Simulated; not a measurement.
# Ni4H2O9: reference runs

How does Ni4H2O9 come out in PBE? The cell is run as given.

Everything below comes from runs of the program. Logs are shortened: lines on timing, memory, paths and dates and some standing lists are left out, and cuts for length are marked.

### Step 1. The cell of the first run

The cell holds a slab with vacuum, 15 atoms: a = 5.628 Å, b = 5.629 Å, c = 20.697 Å, α = 90.00°, β = 90.00°, γ = 119.99°.

### Step 2. Single point, PBE, collinear spin, ferromagnetic start

input.yaml

```yaml
crystal:
  lattice:
    - [5.6282, 0.0, 0.0]
    - [-2.8141, 4.8754, 0.0]
    - [0.0, 0.0, 20.69689322]
  atoms:
    - { symbol: O, position: [0.4957618124, 0.4915236247, 0.3865314429] }
    - { symbol: O, position: [0.4957618124, 0.9915236247, 0.3865314429] }
    - { symbol: O, position: [0.9957618124, 0.4915236247, 0.3865314429] }
    - { symbol: O, position: [0.9957618124, 0.9915236247, 0.3865314429] }
    - { symbol: Ni, position: [0.164839808, 0.329679616, 0.4370388596], spin: 1.0 }
    - { symbol: Ni, position: [0.164839808, 0.829679616, 0.4370388596], spin: 1.0 }
    - { symbol: Ni, position: [0.664839808, 0.329679616, 0.4370388596], spin: 1.0 }
    - { symbol: Ni, position: [0.664839808, 0.829679616, 0.4370388596], spin: 1.0 }
    - { symbol: O, position: [0.3339178037, 0.6678356073, 0.4875462763] }
    - { symbol: O, position: [0.3339178037, 0.1678356073, 0.4875462763] }
    - { symbol: O, position: [0.8339178037, 0.6678356073, 0.4875462763] }
    - { symbol: O, position: [0.8339178037, 0.1678356073, 0.4875462763] }
    - { symbol: O, position: [0.0839178037, 0.4178356073, 0.5706505365] }
    - { symbol: H, position: [0.2206787632, 0.4132104534, 0.5999399566] }
    - { symbol: H, position: [-0.0528431559, 0.4224607612, 0.5999399566] }
hamiltonian:
  xc: pbe
  pseudopotentials: { kind: paw }
magnetization:
  spin_polarized: true
kpoints:
  mp_grid: { grid: [6, 6, 1] }
scf:
  occupations: { method: fermi_dirac, width: 0.05 }
output:
  forces: true
  eigenvalues: true
  write_density: true
  write_potential: true
  elf: true
  volumetric_format: npy
efield:
  axis: 3
  dipole_correction: true
  ramp_width: 0.04
```

Potentials or basis: built-in PAW.

Command:

```sh
dft run input.yaml --threads 4 --pin off --max-ram 11264MiB --backend cpu --events-out ev --progress --plain --runs-dir out
```

Standard output:

```text
Warning: RAYON_NUM_THREADS=4 ignored (pool sized by the plan → 4); use --threads N
Engine: dft, aarch64-unknown-linux-gnu
Pseudopotentials: kind: paw
Pseudopotential: O, paw, valence charge 6, recommended cutoff 420 eV (normal), O.paw
Pseudopotential: Ni, paw, valence charge 18, recommended cutoff 420 eV (normal), Ni.paw
Pseudopotential: H, paw, valence charge 1, recommended cutoff 420 eV (normal), H.paw
Functional definition: PBE
  parameter kappa = 0.804
  parameter beta = 0.06672455060314922
  exchange = pbe_x(kappa = kappa, mu = beta*pi^2/3)
  correlation = pbe_c(beta = beta)
Crystal: 15 atoms, lattice volume = 567.917 Å³
Basis set: ecut = 420 eV, 11149 PW (Γ), exchange–correlation on 80×80×288 points (8 copies of the dense FFT grid, shifted against one another)
Bands: 81, of which v1, the nominal top of the filled ones, is band 64 counted from 1 (63 counted from 0)
Symmetry: 1 space group operations
k-points: 20 of 36 (time reversal used)
Non-local potential: O, projectors of the file, l = 0: 2, l = 1: 2, l = 2: 1
Non-local potential: Ni, projectors of the file, l = 0: 3, l = 1: 2, l = 2: 3, l = 3: 1
Non-local potential: H, projectors of the file, l = 0: 2, l = 1: 1
PAW form: soft (Blöchl's): semilocal exchange-correlation on the pseudo side does not see the compensation charge
PAW one-centre angular grid: O, 110 points (default); XC on 64 Gauss nodes
PAW one-centre angular grid: Ni, 590 points (default); XC on 64 Gauss nodes
PAW one-centre angular grid: H, 110 points (default); XC on 64 Gauss nodes
Starting moments: Σ|m| = 4 μB on 4 of 15 sites
Initial wavefunctions: pseudopotential atomic-orbital guess
Functional: x = pbe(κ = 0.804, μ = 0.2195149727645171), c = pbe(β = 0.06672455060314922)
SCF iter   1: F=—  HF=-28495.075533 eV  |F-HF|=—  |Δ(HF+E_count)|=         —  Δρ=8.32e-2 (↑8.32e-2 ↓4.22e-2)  dr2=5.10e1  dr2_m=7.30e0  M=0.000 μB ∫|m|=0.409 μB  β_m=0.30  ethr=3.10e-3  p=-0.000 e·Å  D=-2.76e-6 V/Å  ΔV_dip=0.00 eV  dr2_dipole=7.42e-2  V_vac-E_F(+/−)=7.99/7.99 eV  ⟨swp⟩=6.7  Hψ=13082  notcnv=0  defer=30
Mixer restart at iter 1: flushing history
efield: sawtooth ramp at fractional position 0.9732 (placed from the atoms, in the widest stretch of the axis that holds none; the zero of the levels goes with the place), width 0.0400; the density the first Hamiltonian is built on has a dipole p = -0.000 e·Å; the dipole correction subtracts the counter field D = -2.76e-6 V/Å, which shifts the + side's vacuum level by +0.00 eV against the − side's; the planar-averaged density in the ramp window peaks in size at 1.1e-5 e/Å³
preconditioner: auto → Resta (q_TF=auto, 2.128 Å⁻¹)  ε∞=2.7  [insulator: Δε(μ)=0.927 eV  Ē_g=11.769 eV  σ=0.050 eV  W_gap=1.00  n_scr=80 (ndim 8)  ℏωp=15.3 eV  f_vac=0.717  D(μ)=0.00/eV (n_scr^D=0)  ε∞_Penn≈2.7  vacuum switching on, ρ_ref=1.0e-2 e/Å³]
spin=Collinear: Resta preconditioning applied to the charge; magnetization (m = ρ↑ − ρ↓) channel mixes plain (no charge-response kernel on spin).
SCF iter   2: F=—  HF=-28481.792546 eV  |F-HF|=—  |Δ(HF+E_count)|=    1.33e1  Δρ=5.05e-2 (↑1.75e-2 ↓5.05e-2)  dr2=8.64e0  dr2_m=3.57e0  M=0.000 μB ∫|m|=0.428 μB  β_m=0.30  ethr=3.10e-3  p=0.139 e·Å  D=4.42e-2 V/Å  ΔV_dip=-0.92 eV  dr2_dipole=6.43e-2  V_vac-E_F(+/−)=7.51/8.43 eV  ⟨swp⟩=4.2  Hψ=8527  notcnv=0  defer=135  κ⁻¹=1.0e0(r=1)
density mixer auto → broyden: gapped, with many states about μ (density of states about μ 0.67 of a free-electron gas's, 80 screened modes)
SCF iter   3: F=—  HF=-28483.395767 eV  |F-HF|=—  |Δ(HF+E_count)|=    1.60e0  Δρ=2.52e-2 (↑2.35e-2 ↓2.52e-2)  dr2=1.28e0  dr2_m=2.21e0  M=0.000 μB ∫|m|=0.351 μB  β_m=0.30  ethr=3.10e-3  p=0.221 e·Å  D=7.04e-2 V/Å  ΔV_dip=-1.46 eV  dr2_dipole=9.81e-3  V_vac-E_F(+/−)=6.69/8.15 eV  ⟨swp⟩=3.0  Hψ=6046  notcnv=0  defer=159  κ⁻¹=1.6e-2(r=2)
[... 33 lines left out ...]
Free energy (F): -28484.877109 eV
Harris-Foulkes:  -28484.877109 eV  (|F-HF|=4.77e-10)
Internal energy: -28484.877102 eV  (E = F + TS)
E sigma→0 (E₀):  -28484.877105 eV
Entropy (-TS):   -0.000007 eV (-0.000 meV/atom)
Fermi energy:    -2.893638 eV
Dipole field:    D = 0.140250 V/Å  (p = 0.440175 e·Å, saw-weighted, corrected)
Work function:   Φ+ = 4.8432 eV   Φ− = 7.7460 eV
Levels:          The Fermi level and band energies are counted from a zero that moves with the ramp; work functions are not
--- Per-component energies (eV) ---
  E_band       = -3342.503765
  E_kinetic    = 2681.002576
  E_local      = -149867.133121  (includes V_loc(G=0)·N_el)
  E_nonlocal   = 2944.368313
  E_hartree    = 72260.829456
  E_xc         = -1009.771949
  E_vxc        = -1292.514604  (∫ρ·V_xc dr)
  E_paw        = -7899.426622  (= ΣΔE_a)
  E_vpaw       = -2347.570107  (= ΣTr[D̂ρ^β])
  E_aug_tail   = 0.019986  (compensation charges beyond the density's cutoff)
  E_efield     = 0.030867  (sawtooth field / dipole correction)
  E_vefield    = 17.668903  (∫n·V_field dr)
  E_ewald      = 52405.203393
  E_smearing   = -0.000007  (= −TS)
  E_closure    = -0.000000  (closes the sum)
  Σ components = -28484.877109   (vs F -28484.877109, Δ=0.00e0)
--- Forces (eV/Å), atoms counted from 1 ---
  atom   1  O     -0.08500671     0.12138346     1.58679699
  atom   2  O      0.01931649     0.19920707     1.69577290
  atom   3  O      0.01165446     0.21942328     1.64757345
  atom   4  O      0.12378427     0.32682323     1.58571521
  atom   5  Ni     0.05368757    -0.02841036    -0.24055631
  atom   6  Ni    -0.01706015     0.00415938    -0.12419130
  atom   7  Ni    -0.00471489    -0.04336755    -0.19443682
  atom   8  Ni    -0.17316896     0.05869866    -0.21158889
  atom   9  O      0.49651022     0.40576784    -2.35806155
  atom  10  O      0.03689972    -0.19495302    -1.53832786
  atom  11  O     -0.03993367    -0.22872734    -1.47168086
  atom  12  O     -0.36267925    -0.86735337    -2.32373593
  atom  13  O     -0.05909441     0.02369301     2.93746548
  atom  14  H     -0.57580153     0.04815735    -0.49207666
  atom  15  H      0.57560726    -0.04450137    -0.49853568
  max |Σ_I F_I| component: 1.32e-4 eV/Å
--- Band table (eV; the first three rows and the last of 40) ---
  k-point 0 ↑: bands = ["-107.3650", "-107.3628", "-107.3324", "-107.2084", "-67.7941", "-67.7803", "-67.7584", "-67.7453", "-67.7332", "-67.7155", "-67.6404", "-67.6251", "-67.6217", "-67.5900", "-67.5883", "-67.4573", "-22.6319", "-22.1199", "-20.6735", "-20.6402", "-20.6066", "-20.5739", "-20.5393", "-20.4918", "-20.4867", "-10.3306", "-9.4640", "-9.3605", "-9.3298", "-8.6818", "-8.0081", "-7.9582", "-7.9295", "-7.7207", "-7.6521", "-7.6503", "-7.5490", "-7.5302", "-7.1537", "-7.0714", "-7.0123", "-6.3428", "-5.6188", "-5.5054", "-5.4961", "-5.4387", "-5.2541", "-5.2498", "-5.2114", "-5.1196", "-4.9770", "-4.9534", "-4.9081", "-4.8244", "-4.7770", "-4.7681", "-4.4233", "-4.3251", "-4.2337", "-4.2208", "-4.1695", "-4.1597", "-3.9075", "-3.7954", "-1.8665", "-1.7787", "-1.7434", "-1.5254", "-1.5148", "-1.4305", "-1.4175", "-1.3131", "0.9947", "2.4572", "3.6165", "4.2032", "4.9125", "5.2824", "5.9344", "6.2407", "6.5380"]
  k-point 1 ↑: bands = ["-107.3648", "-107.3629", "-107.3324", "-107.2084", "-67.7932", "-67.7796", "-67.7570", "-67.7457", "-67.7346", "-67.7158", "-67.6408", "-67.6249", "-67.6219", "-67.5900", "-67.5888", "-67.4573", "-22.6163", "-22.0560", "-20.8422", "-20.6953", "-20.6692", "-20.5149", "-20.5063", "-20.4628", "-20.4302", "-10.3263", "-9.3142", "-9.2117", "-9.1643", "-8.6017", "-8.0845", "-8.0051", "-7.9623", "-7.9169", "-7.8915", "-7.6533", "-7.4307", "-7.3248", "-7.0903", "-7.0038", "-6.9331", "-6.3138", "-5.9655", "-5.9027", "-5.6586", "-5.5627", "-5.4409", "-5.3977", "-5.3472", "-5.1968", "-4.8617", "-4.7905", "-4.7511", "-4.6912", "-4.6523", "-4.5838", "-4.4986", "-4.3669", "-4.1942", "-4.1257", "-4.0949", "-4.0443", "-3.8376", "-3.6260", "-1.9460", "-1.8301", "-1.7986", "-1.6811", "-1.6180", "-1.5769", "-1.4380", "-1.3510", "1.1581", "2.6301", "3.8177", "4.3932", "5.0889", "5.1123", "5.2271", "6.1143", "6.4731"]
  k-point 2 ↑: bands = ["-107.3645", "-107.3633", "-107.3324", "-107.2084", "-67.7915", "-67.7781", "-67.7535", "-67.7464", "-67.7384", "-67.7162", "-67.6416", "-67.6243", "-67.6224", "-67.5903", "-67.5896", "-67.4574", "-22.5903", "-21.8580", "-21.1733", "-20.7541", "-20.7275", "-20.4811", "-20.4574", "-20.4155", "-20.3941", "-10.3197", "-8.9599", "-8.8526", "-8.7576", "-8.4365", "-8.1971", "-8.1581", "-8.1343", "-7.9598", "-7.8543", "-7.6597", "-7.4511", "-7.2230", "-7.1712", "-6.9039", "-6.7804", "-6.6436", "-6.6122", "-6.2449", "-5.9886", "-5.8205", "-5.6777", "-5.6116", "-5.4631", "-5.0717", "-4.7330", "-4.6563", "-4.6312", "-4.5898", "-4.5576", "-4.5135", "-4.3907", "-4.2565", "-4.0214", "-3.9812", "-3.8584", "-3.8279", "-3.6823", "-3.5041", "-2.1712", "-2.1310", "-2.0138", "-1.9036", "-1.7957", "-1.7211", "-1.4824", "-1.4254", "1.5991", "3.1091", "3.8897", "4.4134", "4.8626", "4.9827", "5.2969", "5.6258", "6.0583"]
  k-point 19 ↓: bands = ["-107.3642", "-107.3636", "-107.3324", "-107.2084", "-67.7851", "-67.7778", "-67.7600", "-67.7433", "-67.7426", "-67.7141", "-67.6434", "-67.6237", "-67.6230", "-67.5898", "-67.5894", "-67.4574", "-22.5856", "-21.5480", "-21.5074", "-20.7778", "-20.7662", "-20.4588", "-20.4302", "-20.4161", "-20.3918", "-10.3293", "-8.8594", "-8.5393", "-8.4405", "-8.3978", "-8.3293", "-8.3220", "-7.9757", "-7.8265", "-7.6502", "-7.6043", "-7.3832", "-7.3455", "-7.1318", "-7.0846", "-7.0041", "-6.9645", "-6.7685", "-6.7442", "-6.2676", "-5.9185", "-5.8864", "-5.5330", "-5.2621", "-4.7676", "-4.7557", "-4.7167", "-4.5842", "-4.5059", "-4.3918", "-4.3613", "-4.2172", "-4.1855", "-3.9400", "-3.8927", "-3.8281", "-3.7186", "-3.6218", "-3.5828", "-2.2981", "-2.2658", "-2.0575", "-1.9889", "-1.9197", "-1.8210", "-1.6425", "-1.5487", "2.4092", "2.5960", "4.0334", "4.0456", "5.2845", "5.2990", "5.4897", "5.6684", "5.8885"]
```

Wall time 2 min (4 threads of Arm Neoverse V2, shared host); peak memory 2 GiB.

Results:

| Property | Result |
| --- | --- |
| Free energy | -28484.8771 eV |
| Largest force | 2.938 eV/Å |
| Band gap on the k mesh | 1.14 eV, direct |
| Net moment | 0.00 μB per cell |
| Absolute moment | 0.00 μB per cell |
| Work function of the upper face | 4.84 eV |
| Work function of the lower face | 7.75 eV |
| Dipole across the slab | 0.440 e·Å |

Forces in eV/Å, atoms in the order of the input:
```
O   -0.085  0.121  1.587
O    0.019  0.199  1.696
O    0.012  0.219  1.648
O    0.124  0.327  1.586
Ni   0.054 -0.028 -0.241
Ni  -0.017  0.004 -0.124
Ni  -0.005 -0.043 -0.194
Ni  -0.173  0.059 -0.212
O    0.497  0.406 -2.358
O    0.037 -0.195 -1.538
O   -0.040 -0.229 -1.472
O   -0.363 -0.867 -2.324
O   -0.059  0.024  2.937
H   -0.576  0.048 -0.492
H    0.576 -0.045 -0.499
```

Levels at points of the mesh, in eV from the valence-band top:
Spin up:
```tsv
k point	band 60	band 61	band 62	band 63	band 64	band 65	band 66	band 67	band 68	band 69
(0.00, 0.00, 0.00)	-0.72	-0.67	-0.66	-0.41	-0.30	1.63	1.72	1.75	1.97	1.98
(0.00, -0.50, 0.00)	-0.41	-0.26	-0.24	-0.12	0.00	1.14	1.18	1.35	1.48	1.65
(-0.50, 0.00, 0.00)	-0.43	-0.29	-0.24	-0.15	-0.04	1.17	1.27	1.41	1.57	1.61
(-0.50, -0.50, 0.00)	-0.40	-0.33	-0.22	-0.12	-0.09	1.20	1.23	1.44	1.51	1.58
```
Spin down:
```tsv
k point	band 60	band 61	band 62	band 63	band 64	band 65	band 66	band 67	band 68	band 69
(0.00, 0.00, 0.00)	-0.72	-0.67	-0.66	-0.41	-0.30	1.63	1.72	1.75	1.97	1.98
(0.00, -0.50, 0.00)	-0.41	-0.26	-0.24	-0.12	0.00	1.14	1.18	1.35	1.48	1.65
(-0.50, 0.00, 0.00)	-0.43	-0.29	-0.24	-0.15	-0.04	1.17	1.27	1.41	1.57	1.61
(-0.50, -0.50, 0.00)	-0.40	-0.33	-0.22	-0.12	-0.09	1.20	1.23	1.44	1.51	1.58
```

Caveat: the starting moments weren't kept.
